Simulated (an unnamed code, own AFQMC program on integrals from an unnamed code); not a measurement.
**TiSiCNH8O (quartet): AFQMC on the coupled-cluster ladder as a fragment species, def2-SVP**

Aim: compute TiSiCNH8O (quartet) with auxiliary-field quantum Monte Carlo on the same integrals as coupled cluster, and set the energies side by side.

Method: def2-SVP, frozen cores; program: unnamed code, Gaussian basis, and an in-house AFQMC program on its integrals; all values are calculated.

Plan: PBE (unrestricted); CCSD(T) on UHF; r2SCAN (unrestricted); PBE0 (unrestricted); B3LYP (unrestricted); CCSD(T) on UHF; MP2 on UHF; PBE (unrestricted); r2SCAN (unrestricted); PBE0 (unrestricted); B3LYP (unrestricted); wB97M-V (unrestricted); wB97M-V (unrestricted); B2PLYP (unrestricted); B2PLYP (unrestricted); Phaseless AFQMC, CISD trial on UHF; Phaseless AFQMC, single-determinant trial on UHF.

18 further runs of the same task are left out: 3 that didn't finish, 15 set aside as unsound or not needed.

### 1 What is computed

The geometry is a PBE0/def2-SVP stationary point (not a proven minimum).

13 atoms, charge 0, spin multiplicity 4.

Atoms are counted from 1 here; the program's logs count them from 0.

Bond lengths: C1–Ti2 2.578 Å, C1–H6 1.103 Å, C1–H7 1.093 Å, C1–H8 1.093 Å, Ti2–N3 1.936 Å, Ti2–O4 1.852 Å, Ti2–H6 2.347 Å, N3–H9 1.021 Å, N3–H10 1.018 Å, O4–Si5 1.643 Å, Si5–H11 1.499 Å, Si5–H12 1.499 Å, Si5–H13 1.500 Å. Angles: Ti2–C1–H6 65.6°, Ti2–C1–H7 110.4°, Ti2–C1–H8 105.4°, H6–C1–H7 119.8°, H6–C1–H8 119.5°, H7–C1–H8 119.0°, C1–Ti2–N3 96.9°, C1–Ti2–O4 123.1°, C1–Ti2–H6 25.3°, N3–Ti2–O4 138.5°, N3–Ti2–H6 71.7°, O4–Ti2–H6 147.1°, Ti2–N3–H9 124.4°, Ti2–N3–H10 127.4°, H9–N3–H10 106.8°, Ti2–O4–Si5 170.2°, O4–Si5–H11 111.4°, O4–Si5–H12 111.6° and more.

### 2 PBE (unrestricted)

in.yaml reads:

```yaml
crystal:
  periodic: [false, false, false]
  atoms:
    - {symbol: C, position_ang: [0.584046, -1.733672, 2.116549]}
    - {symbol: Ti, position_ang: [0.380450, 0.131965, 0.349245]}
    - {symbol: N, position_ang: [2.228513, 0.706289, 0.401376]}
    - {symbol: O, position_ang: [-1.245607, 0.743095, -0.293488]}
    - {symbol: Si, position_ang: [-2.546050, 1.518076, -0.930770]}
    - {symbol: H, position_ang: [1.505838, -1.146564, 1.964255]}
    - {symbol: H, position_ang: [0.480672, -2.715181, 1.647202]}
    - {symbol: H, position_ang: [-0.106770, -1.453593, 2.915651]}
    - {symbol: H, position_ang: [2.977949, 0.289455, -0.151820]}
    - {symbol: H, position_ang: [2.595765, 1.572283, 0.790391]}
    - {symbol: H, position_ang: [-2.590559, 1.377370, -2.422156]}
    - {symbol: H, position_ang: [-2.526789, 2.982958, -0.612297]}
    - {symbol: H, position_ang: [-3.824857, 0.956018, -0.385537]}
basis:
  gaussian: {orbitals: def2-SVP}
magnetization: {spin_polarized: true, initial_magnetization: 3}
hamiltonian: {xc: {name: PBE}}
output: {orbitals: {seedname: orbitals}}
```

The run is started by

```bash
dft run in.yaml --threads 1 --pin off --events-out ev --progress --plain --max-ram 5120MiB --backend cpu
```

What it wrote:

```text
Functional definition: PBE
  name "PBE"
  cite "Perdew, Burke & Ernzerhof, Phys. Rev. Lett. 77, 3865 (1996) doi:10.1103/PhysRevLett.77.3865"
  parent pbe
  parameter kappa = 0.804
  parameter beta = 0.06672455060314922
  exchange = pbe_x(kappa = kappa, mu = beta*pi^2/3)
  correlation = pbe_c(beta = beta)
1513 factors; their error is unknown
mean field evaluation 1: about -35653.6869 eV, gradient 6.5e1 eV
mean field evaluation 2: about -35540.8527 eV, gradient 1.5e2 eV
mean field evaluation 4: about -35662.2467 eV, gradient 3.7e1 eV
mean field evaluation 8: about -35672.0814 eV, gradient 3.1e0 eV
mean field evaluation 16: about -35672.0662 eV, gradient 3.1e-3 eV
mean field evaluation 32: about -35664.9960 eV, gradient 2.6e1 eV
mean field evaluation 64: about -35668.9154 eV, gradient 6.3e0 eV
mean field -35672.06618358 eV, -1310.9242528518 hartree, gradient 3.5e-5 eV, S^2 3.759972; 8 other end points of the search recorded, 0 dependent functions left out
reference -35672.06629145 eV, -1310.9242568159 hartree; 34, 31 occupied and 97, 100 virtual orbitals, 1513 factors
Total energy: -35672.06629145 eV, -1310.9242568159 hartree
```

Wall time 20 s (1 thread of AMD EPYC 7R13 (Zen 3), shared host); peak memory 5.2 GiB.

From the report: ⟨S²⟩ of the determinant 3.760 (pure quartet: 3.75).

### 3 CCSD(T) on UHF

Changes to in.yaml since step 2:

```diff
@@ -19,3 +19,2 @@
 magnetization: {spin_polarized: true, initial_magnetization: 3}
-hamiltonian: {xc: {name: PBE}}
-output: {orbitals: {seedname: orbitals}}
+correlation: {method: ccsd_t, electrons: outside_noble_gas, hamiltonian_folder: ham}
```

The run is started by

```bash
dft run in.yaml --threads 1 --pin off --events-out ev --progress --plain --max-ram 15360MiB --backend cuda --devices 0, --max-vram 18GiB
```

What it wrote, cut to the lines that bear on the results:

```text
Functional definition: HF
  name "HF"
  cite "Fock, Z. Phys. 61, 126 (1930) doi:10.1007/BF01340294"
  parent pbe
[...]
1345 factors; integrals over basis functions are off by at most 1.2e-3 eV
[...]
mean field -35617.44836827 eV, -1308.9170851603 hartree, gradient 3.5e-6 eV, S^2 3.767701; 16 other end points of the search recorded, 0 dependent functions left out
determinant -35617.44836827 eV, -1308.9170851603 hartree, with singles and doubles -35636.81330344 eV, -1309.6287334019 hartree
determinant -35617.01996232 eV, -1308.9013415319 hartree, with singles and doubles -35636.19186496 eV, -1309.6058959590 hartree
determinant -35616.84257929 eV, -1308.8948228259 hartree, with singles and doubles -35636.08642995 eV, -1309.6020212938 hartree
determinant -35616.26768167 eV, -1308.8736957280 hartree, with singles and doubles -35635.44832246 eV, -1309.5785712761 hartree
determinant -35615.08812627 eV, -1308.8303478666 hartree, with singles and doubles -35634.38656233 eV, -1309.5395523110 hartree
determinant -35615.04697829 eV, -1308.8288357063 hartree, with singles and doubles -35634.41924788 eV, -1309.5407534827 hartree
determinant -35614.83642982 eV, -1308.8210981928 hartree, with singles and doubles -35633.95883058 eV, -1309.5238334590 hartree
17 core orbitals not correlated: weight in the atoms' cores, before any rotation towards them, 0.988 or more for the frozen orbitals, at most 0.008 for the correlated occupied ones
reference -35617.44836827 eV, -1308.9170851603 hartree; 17, 14 occupied and 97, 100 virtual orbitals, 1345 factors
second order -17.64708442 eV of doubles, -0.00000000 eV of singles
cycle   1  -19.36849752 eV  change   -3.6e-3 eV  update   3.9e-3
[...]
cycle  16  -19.37396410 eV  change   -1.1e-5 eV  update   2.1e-5
perturbative correction -0.52252055 eV, -0.0192022761 hartree
Total energy: -35637.34485292 eV, -1309.6482674849 hartree
```

It took 33 s on 1 × NVIDIA H100 80GB HBM3 with 1 thread of AMD EPYC 7R13 (Zen 3), shared host; peak host memory 5.2 GiB.

From the report: ⟨S²⟩ of the determinant 3.768 (pure quartet: 3.75); correlation -19.8965 eV; T1 0.021; largest double amplitude 0.03.

This run also writes the integrals to the folder ham.

### 4 r2SCAN (unrestricted)

Changes to in.yaml since step 3:

```diff
@@ -19,2 +19,2 @@
 magnetization: {spin_polarized: true, initial_magnetization: 3}
-correlation: {method: ccsd_t, electrons: outside_noble_gas, hamiltonian_folder: ham}
+hamiltonian: {xc: {name: r2SCAN}}
```

The run is started by

```bash
dft run in.yaml --threads 1 --pin off --events-out ev --progress --plain --max-ram 5120MiB --backend cpu
```

What it wrote, cut to the lines that bear on the results:

```text
Functional definition: r2SCAN
  name "r2SCAN"
  cite "Furness, Kaplan, Ning, Perdew & Sun, J. Phys. Chem. Lett. 11, 8208 (2020) doi:10.1021/acs.jpclett.0c02405"
  cite "Furness, Kaplan, Ning, Perdew & Sun, J. Phys. Chem. Lett. 11, 9248 (2020) doi:10.1021/acs.jpclett.0c03077"
  parent r2scan
[...]
1513 factors; their error is unknown
[...]
mean field -35684.23495488 eV, -1311.3714469488 hartree, gradient 2.0e-5 eV, S^2 3.765825; 8 other end points of the search recorded, 0 dependent functions left out
reference -35684.23500127 eV, -1311.3714486533 hartree; 34, 31 occupied and 97, 100 virtual orbitals, 1513 factors
Total energy: -35684.23500127 eV, -1311.3714486533 hartree
```

Wall time 29 s (1 thread of AMD EPYC 7R13 (Zen 3), shared host); peak memory 5.2 GiB.

From the report: ⟨S²⟩ of the determinant 3.766 (pure quartet: 3.75).

### 5 PBE0 (unrestricted)

Changes to in.yaml since step 4:

```diff
@@ -19,2 +19,3 @@
 magnetization: {spin_polarized: true, initial_magnetization: 3}
-hamiltonian: {xc: {name: r2SCAN}}
+hamiltonian: {xc: {name: PBE0}}
+output: {orbitals: {seedname: orbitals}}
```

Same command.

What it wrote, cut to the lines that bear on the results:

```text
Functional definition: PBE0
  name "PBE0"
  cite "Adamo & Barone, J. Chem. Phys. 110, 6158 (1999) doi:10.1063/1.478522"
  cite "Perdew, Burke & Ernzerhof, Phys. Rev. Lett. 77, 3865 (1996) doi:10.1103/PhysRevLett.77.3865"
  parent pbe
[...]
1345 factors; integrals over basis functions are off by at most 1.2e-3 eV
[...]
mean field -35673.94694299 eV, -1310.9933694850 hartree, gradient 3.5e-5 eV, S^2 3.761053; 6 other end points of the search recorded, 0 dependent functions left out
reference -35673.94701955 eV, -1310.9933722988 hartree; 34, 31 occupied and 97, 100 virtual orbitals, 1345 factors
Total energy: -35673.94701955 eV, -1310.9933722988 hartree
```

It took 26 s on 1 thread of AMD EPYC 7R13 (Zen 3), shared host; peak memory 5.2 GiB.

From the report: ⟨S²⟩ of the determinant 3.761 (pure quartet: 3.75).

### 6 B3LYP (unrestricted)

Changes to in.yaml since step 5:

```diff
@@ -19,3 +19,2 @@
 magnetization: {spin_polarized: true, initial_magnetization: 3}
-hamiltonian: {xc: {name: PBE0}}
-output: {orbitals: {seedname: orbitals}}
+hamiltonian: {xc: {name: B3LYP}}
```

The command is unchanged.

What it wrote, cut to the lines that bear on the results:

```text
Functional definition: B3LYP
  name "B3LYP"
  cite "Stephens, Devlin, Chabalowski & Frisch, J. Phys. Chem. 98, 11623 (1994) doi:10.1021/j100096a001"
  cite "Becke, Phys. Rev. A 38, 3098 (1988) doi:10.1103/PhysRevA.38.3098"
  cite "Lee, Yang & Parr, Phys. Rev. B 37, 785 (1988) doi:10.1103/PhysRevB.37.785"
  cite "Vosko, Wilk & Nusair, Can. J. Phys. 58, 1200 (1980) doi:10.1139/p80-159"
[...]
1345 factors; integrals over basis functions are off by at most 1.2e-3 eV
[...]
mean field -35689.37078026 eV, -1311.5601850501 hartree, gradient 3.7e-5 eV, S^2 3.758145; 6 other end points of the search recorded, 0 dependent functions left out
reference -35689.37118591 eV, -1311.5601999574 hartree; 34, 31 occupied and 97, 100 virtual orbitals, 1345 factors
Total energy: -35689.37118591 eV, -1311.5601999574 hartree
```

It took 23 s on 1 thread of AMD EPYC 7R13 (Zen 3), shared host; peak memory 5.2 GiB.

From the report: ⟨S²⟩ of the determinant 3.758 (pure quartet: 3.75).

### 7 CCSD(T) on UHF

Changes to in.yaml since step 6:

```diff
@@ -17,4 +17,4 @@
 basis:
-  gaussian: {orbitals: def2-SVP}
+  gaussian: {orbitals: def2-TZVPP}
 magnetization: {spin_polarized: true, initial_magnetization: 3}
-hamiltonian: {xc: {name: B3LYP}}
+correlation: {method: ccsd_t, electrons: outside_noble_gas}
```

The run is started by

```bash
dft run in.yaml --threads 1 --pin off --events-out ev --progress --plain --max-ram 15360MiB --backend cuda --devices 0, --max-vram 18GiB
```

What it wrote, cut to the lines that bear on the results:

```text
Functional definition: HF
  name "HF"
  cite "Fock, Z. Phys. 61, 126 (1930) doi:10.1007/BF01340294"
  parent pbe
[...]
1873 factors; integrals over basis functions are off by at most 1.1e-3 eV
[...]
mean field -35629.10014938 eV, -1309.3452802183 hartree, gradient 2.8e-6 eV, S^2 3.769377; 15 other end points of the search recorded, 0 dependent functions left out
determinant -35629.10014938 eV, -1309.3452802183 hartree, with singles and doubles -35653.30442417 eV, -1310.2347709104 hartree
determinant -35628.68014070 eV, -1309.3298451840 hartree, with singles and doubles -35652.70455829 eV, -1310.2127262460 hartree
determinant -35628.49461844 eV, -1309.3230273668 hartree, with singles and doubles -35652.56364839 eV, -1310.2075479029 hartree
determinant -35626.70198845 eV, -1309.2571494295 hartree, with singles and doubles -35650.83038918 eV, -1310.1438518014 hartree
determinant -35626.67327093 eV, -1309.2560940803 hartree, with singles and doubles -35650.91541807 eV, -1310.1469765558 hartree
determinant -35626.45492832 eV, -1309.2480701371 hartree, with singles and doubles -35650.41734840 eV, -1310.1286728328 hartree
17 core orbitals not correlated: weight in the atoms' cores, before any rotation towards them, 0.987 or more for the frozen orbitals, at most 0.009 for the correlated occupied ones
reference -35629.10014938 eV, -1309.3452802183 hartree; 17, 14 occupied and 277, 280 virtual orbitals, 1873 factors
second order -22.48139339 eV of doubles, -0.00000000 eV of singles
cycle   1  -23.87325465 eV  change    -1.9e0 eV  update   4.0e-2
[...]
cycle  18  -23.95442612 eV  change    1.6e-5 eV  update   2.9e-5
perturbative correction -0.93179569 eV, -0.0342428600 hartree
Total energy: -35653.98637119 eV, -1310.2598320014 hartree
```

Wall time 1.7 min (1 × NVIDIA H100 80GB HBM3 with 1 thread of AMD EPYC 7R13 (Zen 3), shared host); peak host memory 5.2 GiB.

From the report: ⟨S²⟩ of the determinant 3.769 (pure quartet: 3.75); correlation -24.8862 eV; T1 0.021; largest double amplitude 0.02.

### 8 MP2 on UHF

Changes to in.yaml since step 7:

```diff
@@ -17,4 +17,4 @@
 basis:
-  gaussian: {orbitals: def2-TZVPP}
+  gaussian: {orbitals: "def2-QZVPP.json"}
 magnetization: {spin_polarized: true, initial_magnetization: 3}
-correlation: {method: ccsd_t, electrons: outside_noble_gas}
+correlation: {method: mp2, electrons: outside_noble_gas}
```

Same command.

What it wrote, cut to the lines that bear on the results:

```text
Functional definition: HF
  name "HF"
  cite "Fock, Z. Phys. 61, 126 (1930) doi:10.1007/BF01340294"
  parent pbe
[...]
3472 factors; integrals over basis functions are off by at most 1.1e-3 eV
[...]
mean field -35630.01635036 eV, -1309.3789499832 hartree, gradient 6.7e-6 eV, S^2 3.769452; 8 other end points of the search recorded, 0 dependent functions left out
17 core orbitals not correlated: weight in the atoms' cores, before any rotation towards them, 0.987 or more for the frozen orbitals, at most 0.009 for the correlated occupied ones
reference -35630.01635036 eV, -1309.3789499832 hartree; 17, 14 occupied and 540, 543 virtual orbitals, 3472 factors
second order -24.08114211 eV of doubles, -0.00000000 eV of singles
Total energy: -35654.09749247 eV, -1310.2639156330 hartree
```

Wall time 24 s (1 × NVIDIA H100 80GB HBM3 with 1 thread of AMD EPYC 7R13 (Zen 3), shared host); peak host memory 5.2 GiB.

From the report: ⟨S²⟩ of the determinant 3.769 (pure quartet: 3.75).

### 9 PBE (unrestricted)

Changes to in.yaml since step 8:

```diff
@@ -17,4 +17,5 @@
 basis:
-  gaussian: {orbitals: "def2-QZVPP.json"}
+  gaussian: {orbitals: def2-TZVP}
 magnetization: {spin_polarized: true, initial_magnetization: 3}
-correlation: {method: mp2, electrons: outside_noble_gas}
+hamiltonian: {xc: {name: PBE}}
+output: {orbitals: {seedname: orbitals}}
```

Launched as before.

What it wrote:

```text
Functional definition: PBE
  name "PBE"
  cite "Perdew, Burke & Ernzerhof, Phys. Rev. Lett. 77, 3865 (1996) doi:10.1103/PhysRevLett.77.3865"
  parent pbe
  parameter kappa = 0.804
  parameter beta = 0.06672455060314922
  exchange = pbe_x(kappa = kappa, mu = beta*pi^2/3)
  correlation = pbe_c(beta = beta)
1503 factors; their error is unknown
mean field evaluation 1: about -35661.0241 eV, gradient 7.6e1 eV
mean field evaluation 2: about -35513.5995 eV, gradient 1.7e2 eV
mean field evaluation 4: about -35665.9311 eV, gradient 5.1e1 eV
mean field evaluation 8: about -35683.7613 eV, gradient 1.2e0 eV
mean field evaluation 16: about -35683.7425 eV, gradient 3.1e-3 eV
mean field evaluation 32: about -35675.8094 eV, gradient 2.4e1 eV
mean field evaluation 64: about -35680.1046 eV, gradient 6.7e0 eV
mean field -35683.74246509 eV, -1311.3533482827 hartree, gradient 3.3e-5 eV, S^2 3.760374; 8 other end points of the search recorded, 0 dependent functions left out
reference -35683.74254441 eV, -1311.3533511976 hartree; 34, 31 occupied and 189, 192 virtual orbitals, 1503 factors
Total energy: -35683.74254441 eV, -1311.3533511976 hartree
```

Wall time 11 s (1 × NVIDIA H100 80GB HBM3 with 1 thread of AMD EPYC 7R13 (Zen 3), shared host); peak host memory 5.2 GiB.

From the report: ⟨S²⟩ of the determinant 3.760 (pure quartet: 3.75).

### 10 r2SCAN (unrestricted)

Changes to in.yaml since step 9:

```diff
@@ -19,3 +19,2 @@
 magnetization: {spin_polarized: true, initial_magnetization: 3}
-hamiltonian: {xc: {name: PBE}}
-output: {orbitals: {seedname: orbitals}}
+hamiltonian: {xc: {name: r2SCAN}}
```

Same command.

What it wrote, cut to the lines that bear on the results:

```text
Functional definition: r2SCAN
  name "r2SCAN"
  cite "Furness, Kaplan, Ning, Perdew & Sun, J. Phys. Chem. Lett. 11, 8208 (2020) doi:10.1021/acs.jpclett.0c02405"
  cite "Furness, Kaplan, Ning, Perdew & Sun, J. Phys. Chem. Lett. 11, 9248 (2020) doi:10.1021/acs.jpclett.0c03077"
  parent r2scan
[...]
1503 factors; their error is unknown
[...]
mean field -35695.76327115 eV, -1311.7951047575 hartree, gradient 5.4e-6 eV, S^2 3.766554; 9 other end points of the search recorded, 0 dependent functions left out
reference -35695.76330178 eV, -1311.7951058829 hartree; 34, 31 occupied and 189, 192 virtual orbitals, 1503 factors
Total energy: -35695.76330178 eV, -1311.7951058829 hartree
```

Run time: 9.5 s. Hardware: 1 × NVIDIA H100 80GB HBM3 with 1 thread of AMD EPYC 7R13 (Zen 3), shared host; peak host memory 5.2 GiB.

From the report: ⟨S²⟩ of the determinant 3.767 (pure quartet: 3.75).

### 11 PBE0 (unrestricted)

Changes to in.yaml since step 10:

```diff
@@ -19,2 +19,3 @@
 magnetization: {spin_polarized: true, initial_magnetization: 3}
-hamiltonian: {xc: {name: r2SCAN}}
+hamiltonian: {xc: {name: PBE0}}
+output: {orbitals: {seedname: orbitals}}
```

Same command.

What it wrote:

```text
Functional definition: PBE0
  name "PBE0"
  cite "Adamo & Barone, J. Chem. Phys. 110, 6158 (1999) doi:10.1063/1.478522"
  cite "Perdew, Burke & Ernzerhof, Phys. Rev. Lett. 77, 3865 (1996) doi:10.1103/PhysRevLett.77.3865"
  parent pbe
  parameter a = 0.25
  parameter kappa = 0.804
  parameter beta = 0.06672455060314922
  exchange = (1 - a)*pbe_x(kappa = kappa, mu = beta*pi^2/3) + a*exact_x
  correlation = pbe_c(beta = beta)
1572 factors; their error is unknown
mean field evaluation 1: about -35671.0706 eV, gradient 6.2e1 eV
mean field evaluation 2: about -35630.5876 eV, gradient 1.1e2 eV
mean field evaluation 4: about -35684.9055 eV, gradient 7.5e0 eV
mean field evaluation 8: about -35685.2430 eV, gradient 3.8e-1 eV
mean field evaluation 16: about -35685.4299 eV, gradient 4.0e-2 eV
mean field evaluation 32: about -35685.4302 eV, gradient 2.2e-4 eV
mean field -35685.43019918 eV, -1311.4153713666 hartree, gradient 2.1e-5 eV, S^2 3.761211; 6 other end points of the search recorded, 0 dependent functions left out
reference -35685.43025567 eV, -1311.4153734424 hartree; 34, 31 occupied and 189, 192 virtual orbitals, 1572 factors
Total energy: -35685.43025567 eV, -1311.4153734424 hartree
```

Run time: 13 s. Hardware: 1 × NVIDIA H100 80GB HBM3 with 1 thread of AMD EPYC 7R13 (Zen 3), shared host; peak host memory 5.2 GiB.

From the report: ⟨S²⟩ of the determinant 3.761 (pure quartet: 3.75).

### 12 B3LYP (unrestricted)

Changes to in.yaml since step 11:

```diff
@@ -19,3 +19,2 @@
 magnetization: {spin_polarized: true, initial_magnetization: 3}
-hamiltonian: {xc: {name: PBE0}}
-output: {orbitals: {seedname: orbitals}}
+hamiltonian: {xc: {name: B3LYP}}
```

Same command.

What it wrote, cut to the lines that bear on the results:

```text
Functional definition: B3LYP
  name "B3LYP"
  cite "Stephens, Devlin, Chabalowski & Frisch, J. Phys. Chem. 98, 11623 (1994) doi:10.1021/j100096a001"
  cite "Becke, Phys. Rev. A 38, 3098 (1988) doi:10.1103/PhysRevA.38.3098"
  cite "Lee, Yang & Parr, Phys. Rev. B 37, 785 (1988) doi:10.1103/PhysRevB.37.785"
  cite "Vosko, Wilk & Nusair, Can. J. Phys. 58, 1200 (1980) doi:10.1139/p80-159"
[...]
1562 factors; their error is unknown
[...]
mean field -35701.13023113 eV, -1311.9923368988 hartree, gradient 2.8e-5 eV, S^2 3.758204; 6 other end points of the search recorded, 0 dependent functions left out
reference -35701.13059818 eV, -1311.9923503877 hartree; 34, 31 occupied and 189, 192 virtual orbitals, 1562 factors
Total energy: -35701.13059818 eV, -1311.9923503877 hartree
```

It took 11 s on 1 × NVIDIA H100 80GB HBM3 with 1 thread of AMD EPYC 7R13 (Zen 3), shared host; peak host memory 5.2 GiB.

From the report: ⟨S²⟩ of the determinant 3.758 (pure quartet: 3.75).

### 13 wB97M-V (unrestricted)

Changes to in.yaml since step 12:

```diff
@@ -17,4 +17,5 @@
 basis:
-  gaussian: {orbitals: def2-TZVP}
+  gaussian: {orbitals: def2-SVP}
 magnetization: {spin_polarized: true, initial_magnetization: 3}
-hamiltonian: {xc: {name: B3LYP}}
+hamiltonian: {xc: {name: wB97M-V}}
+output: {orbitals: {seedname: orbitals}}
```

The run is started by

```bash
dft run in.yaml --threads 1 --pin off --events-out ev --progress --plain --max-ram 5120MiB --backend cpu
```

What it wrote, cut to the lines that bear on the results:

```text
Functional definition: wB97M-V
  name "wB97M-V"
  cite "Mardirossian & Head-Gordon, J. Chem. Phys. 144, 214110 (2016) doi:10.1063/1.4952647"
  cite "Becke, J. Chem. Phys. 107, 8554 (1997) doi:10.1063/1.475007"
  cite "Vydrov & Van Voorhis, J. Chem. Phys. 133, 244103 (2010) doi:10.1063/1.3521275"
  # Of w^i u^j: cxij and so on, Table III.
[...]
  gx(w, u) = 1 - cx + cx01*u + cx10*w
  gss(w, u) = css00 + css04*u^4 + css10*w + css20*w^2 + css43*w^4*u^3
  gos(w, u) = cos00 + cos10*w + (cos20 + cos21*u)*w^2 + (cos60 + cos61*u)*w^6
[...]
      + integral(e_c_pw_mod_opposite_spin*gos(b97_w_opposite, b97_u_opposite)) + vv10(b, c)
1345 factors; integrals over basis functions are off by at most 1.2e-3 eV
372 factors; integrals over basis functions are off by at most 5.6e-5 eV
[...]
mean field -35683.50565936 eV, -1311.3446458326 hartree, gradient 2.9e-5 eV, S^2 3.756439; 6 other end points of the search recorded, 0 dependent functions left out
reference -35683.50575797 eV, -1311.3446494566 hartree; 34, 31 occupied and 97, 100 virtual orbitals, 1345 factors
Total energy: -35683.50575797 eV, -1311.3446494566 hartree
```

Run time: 1.8 min. Hardware: 1 thread of AMD EPYC 7R13 (Zen 3), shared host; peak memory 5.2 GiB.

From the report: ⟨S²⟩ of the determinant 3.756 (pure quartet: 3.75).

(Continued in part 2 of 2.)
